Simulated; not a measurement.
# AlGeNH (quartet): one geometry, many settings at a displaced geometry (v1)

Aim: run AlGeNH (quartet) at one geometry under a spread of methods and options, and see what each costs and gives.

The runs use an electronic-structure code, Gaussian basis; the settings change from run to run.

32 further runs of the same task are left out: 16 that didn't finish, 16 set aside as unsound or not needed. Runs told in other sessions of the task aren't counted.

## (1) The geometry

The geometry is a PBE0/def2-TZVP stationary point (not a proven minimum) with its atoms shifted at random (size 0.040 Å). No spin-orbit coupling is included. The filled d shell of Ge may be among the frozen orbitals whatever the setting's name suggests.

4 atoms, charge 0, spin multiplicity 4.

Atoms are counted from 1 here; the program's logs count them from 0.

Bond lengths: Al1–N2 1.824 Å, Al1–H4 1.589 Å, N2–Ge3 1.932 Å. Angles: N2–Al1–H4 112.1°, Al1–N2–Ge3 157.7°.

Coordinates:

```
atom    x (Å)    y (Å)    z (Å)
 Al1  -0.0293  -0.0551   2.5508
  N2  -0.0301  -0.3572   0.7517
 Ge3   0.0179   0.0686  -1.1326
  H4  -0.0849   1.4946   2.8972
```

## (2) CASCI(7,6)/STO-3G

Contents of in.yaml:

```yaml
crystal:
  periodic: [false, false, false]
  atoms:
    - {symbol: Al, position_ang: [-0.029274, -0.055059, 2.550847]}
    - {symbol: N, position_ang: [-0.030107, -0.357164, 0.751657]}
    - {symbol: Ge, position_ang: [0.017857, 0.068582, -1.132629]}
    - {symbol: H, position_ang: [-0.084920, 1.494573, 2.897170]}
basis:
  gaussian: {orbitals: STO-3G}
magnetization: {spin_polarized: false, initial_magnetization: 3}
correlation: {active_space: {window: {electrons: 7, orbitals: 6}, fixed_orbitals: true}}
accuracy: high
```

The run is started by

```bash
> dft run in.yaml --threads 1 --pin off --events-out ev --progress --plain --max-ram 2393MiB
```

Output:

```text
Functional definition: HF
  name "HF"
  cite "Fock, Z. Phys. 61, 126 (1930) doi:10.1007/BF01340294"
  parent pbe
  exchange = exact_x
  correlation = 0
498 factors; integrals over basis functions are off by at most 4.7e-9 eV
mean field evaluation 1: about -63806.7354 eV, gradient 1.5e1 eV
mean field evaluation 2: about -63806.7978 eV, gradient 1.5e1 eV
mean field evaluation 4: about -63808.4794 eV, gradient 3.5e0 eV
mean field evaluation 8: about -63808.5934 eV, gradient 1.8e-1 eV
mean field evaluation 16: about -63808.8840 eV, gradient 4.9e-2 eV
mean field evaluation 32: about -63808.8145 eV, gradient 7.9e-1 eV
mean field evaluation 64: about -63808.2769 eV, gradient 1.1e0 eV
mean field evaluation 96: about -63808.5355 eV, gradient 7.3e-1 eV
mean field evaluation 128: about -63808.5779 eV, gradient 1.2e-6 eV
mean field -63808.88453778 eV, -2344.9332555479 hartree, gradient 4.2e-8 eV, S^2 3.750000; 12 other end points of the search recorded, 0 dependent functions left out
reference -63808.88453778 eV, -2344.9332555479 hartree; 28, 25 occupied and 5, 8 virtual orbitals, 498 factors
state -63809.19286023 eV, -2344.9445861893 hartree
Total energy: -63809.19286023 eV, -2344.9445861893 hartree
```

Wall time 2 s (1 thread of Intel Xeon at 2.80GHz, shared host).

From the report: 90 determinants; active occupations 1.99, 1.77, 1.20, 1.00, 0.80, 0.23.

## (3) HF (ROHF)/cc-pVDZ

Changes to in.yaml since step 2:

```diff
@@ -8,5 +8,6 @@
 basis:
-  gaussian: {orbitals: STO-3G}
+  gaussian: {orbitals: cc-pVDZ}
 magnetization: {spin_polarized: false, initial_magnetization: 3}
-correlation: {active_space: {window: {electrons: 7, orbitals: 6}, fixed_orbitals: true}}
+hamiltonian: {xc: hf}
 accuracy: high
+output: {orbitals: {seedname: orbitals}}
```

The command is unchanged.

Output, cut to the lines that bear on the results:

```text
Functional definition: HF
  name "HF"
  cite "Fock, Z. Phys. 61, 126 (1930) doi:10.1007/BF01340294"
  parent pbe
[...]
1325 factors; integrals over basis functions are off by at most 4.4e-9 eV
[...]
mean field -64550.76691895 eV, -2372.1969301901 hartree, gradient 2.7e-8 eV, S^2 3.750000; 5 other end points of the search recorded, 0 dependent functions left out
reference -64550.76691895 eV, -2372.1969301901 hartree; 28, 25 occupied and 36, 39 virtual orbitals, 1325 factors
Total energy: -64550.76691895 eV, -2372.1969301901 hartree
```

Wall time 9.5 s (1 thread of Intel Xeon at 2.80GHz, shared host).

## (4) MP2 on ROHF/STO-3G

Changes to in.yaml since step 3:

```diff
@@ -8,6 +8,5 @@
 basis:
-  gaussian: {orbitals: cc-pVDZ}
+  gaussian: {orbitals: STO-3G, fitting: {mean_field: def2-universal-jkfit}}
 magnetization: {spin_polarized: false, initial_magnetization: 3}
-hamiltonian: {xc: hf}
-accuracy: high
-output: {orbitals: {seedname: orbitals}}
+hamiltonian: {pseudopotentials: {relativity: none}}
+correlation: {method: mp2, electrons: outside_noble_gas}
```

Launched as before.

Output, cut to the lines that bear on the results:

```text
Functional definition: HF
  name "HF"
  cite "Fock, Z. Phys. 61, 126 (1930) doi:10.1007/BF01340294"
  parent pbe
[...]
489 factors; integrals over basis functions are off by at most 1.6e-2 eV
[...]
mean field -63808.90886194 eV, -2344.9341494445 hartree, gradient 2.7e-6 eV, S^2 3.750000; 12 other end points of the search recorded, 0 dependent functions left out
[...]
20 core orbitals not correlated, not the lowest: weight in the atoms' cores, before any rotation towards them, 0.674 or more for the frozen orbitals, at most 0.427 for the correlated occupied ones
reference -63808.90886194 eV, -2344.9341494445 hartree; 8, 5 occupied and 5, 8 virtual orbitals, 489 factors
second order -2.10652608 eV of doubles, -0.04212713 eV of singles
Total energy: -63811.05751515 eV, -2345.0131109936 hartree
```

It took 7 s on 1 thread of Intel Xeon at 2.80GHz, shared host.

## (5) CISD/6-31G

Contents of in.yaml:

```yaml
crystal:
  periodic: [false, false, false]
  atoms:
    - {symbol: Al, position_ang: [-0.029274, -0.055059, 2.550847]}
    - {symbol: N, position_ang: [-0.030107, -0.357164, 0.751657]}
    - {symbol: Ge, position_ang: [0.017857, 0.068582, -1.132629]}
    - {symbol: H, position_ang: [-0.084920, 1.494573, 2.897170]}
basis:
  gaussian: {orbitals: 6-31G}
magnetization: {spin_polarized: false, initial_magnetization: 3}
correlation: {active_space: {ras: {orbitals: [5, 3, 25], electrons: 13, max_holes: 2, max_particles: 2}, fixed_orbitals: true}}
scf: {lower_state_search: off}
output: {forces: true}
```

Launched as before.

Output, cut to the lines that bear on the results:

```text
Functional definition: HF
  name "HF"
  cite "Fock, Z. Phys. 61, 126 (1930) doi:10.1007/BF01340294"
  parent pbe
[...]
552 factors; integrals over basis functions are off by at most 4.7e-4 eV
[...]
mean field -64541.31527610 eV, -2371.8495887219 hartree, gradient 1.7e-6 eV, S^2 3.750000; 0 other end points of the search recorded, 0 dependent functions left out
reference -64541.31527610 eV, -2371.8495887219 hartree; 28, 25 occupied and 25, 28 virtual orbitals, 552 factors
state -64545.54656915 eV, -2372.0050858735 hartree
[...]
Total energy: -64545.54656915 eV, -2372.0050858735 hartree
Atom 0 at    -0.029274    -0.055059     2.550847 Å, force     0.006156    -0.522152     0.641348 eV/Å
Atom 1 at    -0.030107    -0.357164     0.751657 Å, force     0.031762    -0.005638    -1.141151 eV/Å
Atom 2 at     0.017857     0.068582    -1.132629 Å, force    -0.019578    -0.107708     0.345223 eV/Å
Atom 3 at    -0.084920     1.494573     2.897170 Å, force    -0.018339     0.635498     0.154580 eV/Å
Dipole moment:     0.012497    -0.088486     0.158473 e Å
Checks for a lower state left out: starts, cluster_reference, orbital_swaps, neighbouring_geometries, increment
```

It took 16 s on 1 thread of Intel Xeon at 2.80GHz, shared host.

From the report: 207,021 determinants.

## (6) CCSD on ROHF/STO-3G

Contents of in.yaml:

```yaml
crystal:
  periodic: [false, false, false]
  atoms:
    - {symbol: Al, position_ang: [-0.029274, -0.055059, 2.550847]}
    - {symbol: N, position_ang: [-0.030107, -0.357164, 0.751657]}
    - {symbol: Ge, position_ang: [0.017857, 0.068582, -1.132629]}
    - {symbol: H, position_ang: [-0.084920, 1.494573, 2.897170]}
basis:
  gaussian: {orbitals: STO-3G}
magnetization: {spin_polarized: false, initial_magnetization: 3}
correlation: {method: ccsd, electrons: outside_noble_gas}
scf: {lower_state_search: light}
```

The command is unchanged.

Output, cut to the lines that bear on the results:

```text
Functional definition: HF
  name "HF"
  cite "Fock, Z. Phys. 61, 126 (1930) doi:10.1007/BF01340294"
  parent pbe
[...]
348 factors; integrals over basis functions are off by at most 4.0e-5 eV
[...]
mean field -63808.88432736 eV, -2344.9332478152 hartree, gradient 2.0e-6 eV, S^2 3.750000; 15 other end points of the search recorded, 0 dependent functions left out
[...]
determinant -63808.88432736 eV, -2344.9332478152 hartree, with singles and doubles -63811.75165466 eV, -2345.0386201501 hartree
determinant -63808.70500395 eV, -2344.9266578017 hartree, with singles and doubles -63811.60797541 eV, -2345.0333400348 hartree
determinant -63808.57769334 eV, -2344.9219792228 hartree, with singles and doubles -63811.37433870 eV, -2345.0247540442 hartree
determinant -63808.31310425 eV, -2344.9122557532 hartree, with singles and doubles -63811.01017412 eV, -2345.0113712429 hartree
determinant -63808.88432736 eV, -2344.9332478152 hartree, with singles and doubles -63811.81342140 eV, -2345.0408900357 hartree
determinant -63808.70500395 eV, -2344.9266578017 hartree, with singles and doubles -63811.69717105 eV, -2345.0366179141 hartree
determinant -63808.57769334 eV, -2344.9219792228 hartree, with singles and doubles -63811.38103278 eV, -2345.0250000470 hartree
20 core orbitals not correlated, not the lowest: weight in the atoms' cores, before any rotation towards them, 0.674 or more for the frozen orbitals, at most 0.428 for the correlated occupied ones
reference -63808.88432736 eV, -2344.9332478152 hartree; 8, 5 occupied and 5, 8 virtual orbitals, 348 factors
second order -2.10713249 eV of doubles, -0.04214714 eV of singles
cycle   1  -2.92909290 eV  change    1.1e-6 eV  update   5.1e-6
WARN: the results are in doubt because among natural orbitals full CI differs from the method by -0.244 eV
Total energy: -63811.81342026 eV, -2345.0408899940 hartree
In doubt: among natural orbitals full CI differs from the method by -0.244 eV
```

Wall time 6 s (1 thread of Intel Xeon at 2.80GHz, shared host).

From the report: correlation -2.9291 eV; T1 0.041; largest double amplitude 0.20. Mind the lines of doubt at the end of the log.

## (7) MP2 on ROHF/def2-SVP

Changes to in.yaml since step 6:

```diff
@@ -8,5 +8,4 @@
 basis:
-  gaussian: {orbitals: STO-3G}
+  gaussian: {orbitals: def2-SVP}
 magnetization: {spin_polarized: false, initial_magnetization: 3}
-correlation: {method: ccsd, electrons: outside_noble_gas}
-scf: {lower_state_search: light}
+correlation: {method: mp2, electrons: outside_noble_gas}
```

The command is unchanged.

Output, cut to the lines that bear on the results:

```text
Functional definition: HF
  name "HF"
  cite "Fock, Z. Phys. 61, 126 (1930) doi:10.1007/BF01340294"
  parent pbe
[...]
667 factors; integrals over basis functions are off by at most 1.1e-3 eV
[...]
mean field -64541.03806033 eV, -2371.8394012301 hartree, gradient 2.7e-6 eV, S^2 3.750000; 11 other end points of the search recorded, 0 dependent functions left out
[...]
20 core orbitals not correlated: weight in the atoms' cores, before any rotation towards them, 0.999 or more for the frozen orbitals, at most 0.001 for the correlated occupied ones
reference -64541.03806033 eV, -2371.8394012301 hartree; 8, 5 occupied and 41, 44 virtual orbitals, 667 factors
second order -6.29047173 eV of doubles, -0.13580223 eV of singles
Total energy: -64547.46433428 eV, -2372.0755624421 hartree
```

Wall time 18 s (1 thread of Intel Xeon at 2.80GHz, shared host).

## (8) CISD/def2-SVPD

Changes to in.yaml since step 7:

```diff
@@ -8,4 +8,4 @@
 basis:
-  gaussian: {orbitals: def2-SVP}
+  gaussian: {orbitals: def2-SVPD}
 magnetization: {spin_polarized: false, initial_magnetization: 3}
-correlation: {method: mp2, electrons: outside_noble_gas}
+correlation: {active_space: {ras: {orbitals: [5, 3, 62], electrons: 13, max_holes: 2, max_particles: 2}, fixed_orbitals: true}}
```

Launched as before.

Output, cut to the lines that bear on the results:

```text
Functional definition: HF
  name "HF"
  cite "Fock, Z. Phys. 61, 126 (1930) doi:10.1007/BF01340294"
  parent pbe
[...]
854 factors; integrals over basis functions are off by at most 9.0e-4 eV
[...]
mean field -64541.24445205 eV, -2371.8469859860 hartree, gradient 1.7e-6 eV, S^2 3.750000; 12 other end points of the search recorded, 0 dependent functions left out
reference -64541.24445205 eV, -2371.8469859860 hartree; 28, 25 occupied and 62, 65 virtual orbitals, 854 factors
state -64548.27044535 eV, -2372.1051864776 hartree
Total energy: -64548.27044535 eV, -2372.1051864776 hartree
```

Run time: 1.7 min. Hardware: 1 thread of Intel Xeon at 2.80GHz, shared host; peak memory 0.56 GiB.

From the report: 1,268,070 determinants.

## (9) MRCISD+Q(relaxed)(5,4)/STO-3G

Changes to in.yaml since step 8:

```diff
@@ -8,4 +8,4 @@
 basis:
-  gaussian: {orbitals: def2-SVPD}
+  gaussian: {orbitals: STO-3G}
 magnetization: {spin_polarized: false, initial_magnetization: 3}
-correlation: {active_space: {ras: {orbitals: [5, 3, 62], electrons: 13, max_holes: 2, max_particles: 2}, fixed_orbitals: true}}
+correlation: {method: fic_mrcisd_q_relaxed, electrons: all, active_space: {window: {electrons: 5, orbitals: 4}}}
```

Same command.

Output, cut to the lines that bear on the results:

```text
Functional definition: HF
  name "HF"
  cite "Fock, Z. Phys. 61, 126 (1930) doi:10.1007/BF01340294"
  parent pbe
[...]
348 factors; integrals over basis functions are off by at most 4.0e-5 eV
[...]
mean field -63808.88432736 eV, -2344.9332478152 hartree, gradient 2.0e-6 eV, S^2 3.750000; 12 other end points of the search recorded, 0 dependent functions left out
reference -63808.88432736 eV, -2344.9332478152 hartree; 28, 25 occupied and 5, 8 virtual orbitals, 348 factors
state -63808.88432736 eV, -2344.9332478152 hartree
contracted CI cycle   1: correlation 0.00000000 eV, 0.0000000000 hartree, residual 1.17e1 eV
contracted CI cycle   2: correlation -2.60534616 eV, -0.0957447055 hartree, residual 2.81e0 eV
contracted CI cycle   3: correlation -2.86790661 eV, -0.1053936240 hartree, residual 1.07e0 eV
contracted CI cycle   4: correlation -2.91255395 eV, -0.1070343833 hartree, residual 5.63e-1 eV
contracted CI cycle   5: correlation -2.92207683 eV, -0.1073843427 hartree, residual 2.72e-1 eV
contracted CI cycle   6: correlation -2.92396249 eV, -0.1074536395 hartree, residual 1.25e-1 eV
contracted CI cycle   7: correlation -2.92433706 eV, -0.1074674048 hartree, residual 7.45e-2 eV
contracted CI cycle   8: correlation -2.92448125 eV, -0.1074727035 hartree, residual 3.67e-2 eV
contracted CI cycle   9: correlation -2.92451361 eV, -0.1074738927 hartree, residual 1.83e-2 eV
contracted CI cycle  10: correlation -2.92452031 eV, -0.1074741392 hartree, residual 8.93e-3 eV
contracted CI cycle  11: correlation -2.92452220 eV, -0.1074742084 hartree, residual 4.84e-3 eV
contracted CI cycle  12: correlation -2.92452264 eV, -0.1074742246 hartree, residual 1.99e-3 eV
state -63808.88432736 eV, -2344.9332478152 hartree; corrected -63812.17946177 eV, -2345.0543417712 hartree
WARN: 1 active orbitals are nearly empty or full. The corrections depend on them more than the energy does, and are more stable in an active space without them
Total energy: -63812.17946177 eV, -2345.0543417712 hartree
```

Run time: 3.7 s. Hardware: 1 thread of Intel Xeon at 2.80GHz, shared host.

From the report: 4 determinants; active occupations 2.00, 1.00, 1.00, 1.00. The report marks this result as in doubt.

## (10) MP2 on UHF/6-31G

Contents of in.yaml:

```yaml
crystal:
  periodic: [false, false, false]
  atoms:
    - {symbol: Al, position_ang: [-0.029274, -0.055059, 2.550847]}
    - {symbol: N, position_ang: [-0.030107, -0.357164, 0.751657]}
    - {symbol: Ge, position_ang: [0.017857, 0.068582, -1.132629]}
    - {symbol: H, position_ang: [-0.084920, 1.494573, 2.897170]}
basis:
  gaussian: {orbitals: 6-31G}
magnetization: {spin_polarized: true, initial_magnetization: 3}
correlation: {method: mp2, electrons: valence}
accuracy: high
scf: {lower_state_search: full}
```

The command is unchanged.

Output, cut to the lines that bear on the results:

```text
Functional definition: HF
  name "HF"
  cite "Fock, Z. Phys. 61, 126 (1930) doi:10.1007/BF01340294"
  parent pbe
[...]
1013 factors; integrals over basis functions are off by at most 4.1e-9 eV
[...]
mean field -64541.40930315 eV, -2371.8530441522 hartree, gradient 6.9e-8 eV, S^2 3.775577; 20 other end points of the search recorded, 0 dependent functions left out
15 core orbitals not correlated: weight in the atoms' cores, before any rotation towards them, 1.000 or more for the frozen orbitals, at most 0.000 for the correlated occupied ones
reference -64541.40930315 eV, -2371.8530441522 hartree; 13, 10 occupied and 25, 28 virtual orbitals, 1013 factors
second order -8.08450491 eV of doubles, -0.00000000 eV of singles
Total energy: -64549.49380805 eV, -2372.1501442276 hartree
```

Wall time 12 s (1 thread of Intel Xeon at 2.80GHz, shared host).

From the report: ⟨S²⟩ of the determinant 3.776 (pure quartet: 3.75).

## (11) The runs in one table

 † marks a result that the program doubts.

```csv
level,correlated,functions,energy (eV),time
"CASCI(7,6)/STO-3G",,33,-63809.1929,2 s
HF (ROHF)/cc-pVDZ,,64,-64550.7669,9.5 s
MP2 on ROHF/STO-3G,outside noble gas,33,-63811.0575,7 s
CISD/6-31G,outside noble gas,53,-64545.5466,16 s
CCSD on ROHF/STO-3G †,outside noble gas,33,-63811.8134,6 s
MP2 on ROHF/def2-SVP,outside noble gas,69,-64547.4643,18 s
CISD/def2-SVPD,outside noble gas,90,-64548.2704,1.7 min
"MRCISD+Q(relaxed)(5,4)/STO-3G †",all,33,-63812.1795,3.7 s
MP2 on UHF/6-31G,valence,53,-64549.4938,12 s
```

## (12) Outcome

```
quantity                    value
    runs                        9
quickest   CASCI(7,6)/STO-3G, 2 s
 slowest  CISD/def2-SVPD, 1.7 min
```

**Reading.** Total energies in different bases, with other cores or another treatment of relativity can't be set against each other. «valence» and «outside noble gas» are the program's key words; the logs give how many orbitals each freezes, and for Ga to Kr the 3d shell needn't follow the word's plain sense. CISD/def2-SVPD took 49 times as long as CASCI(7,6)/STO-3G; the jobs differ in more than the method.
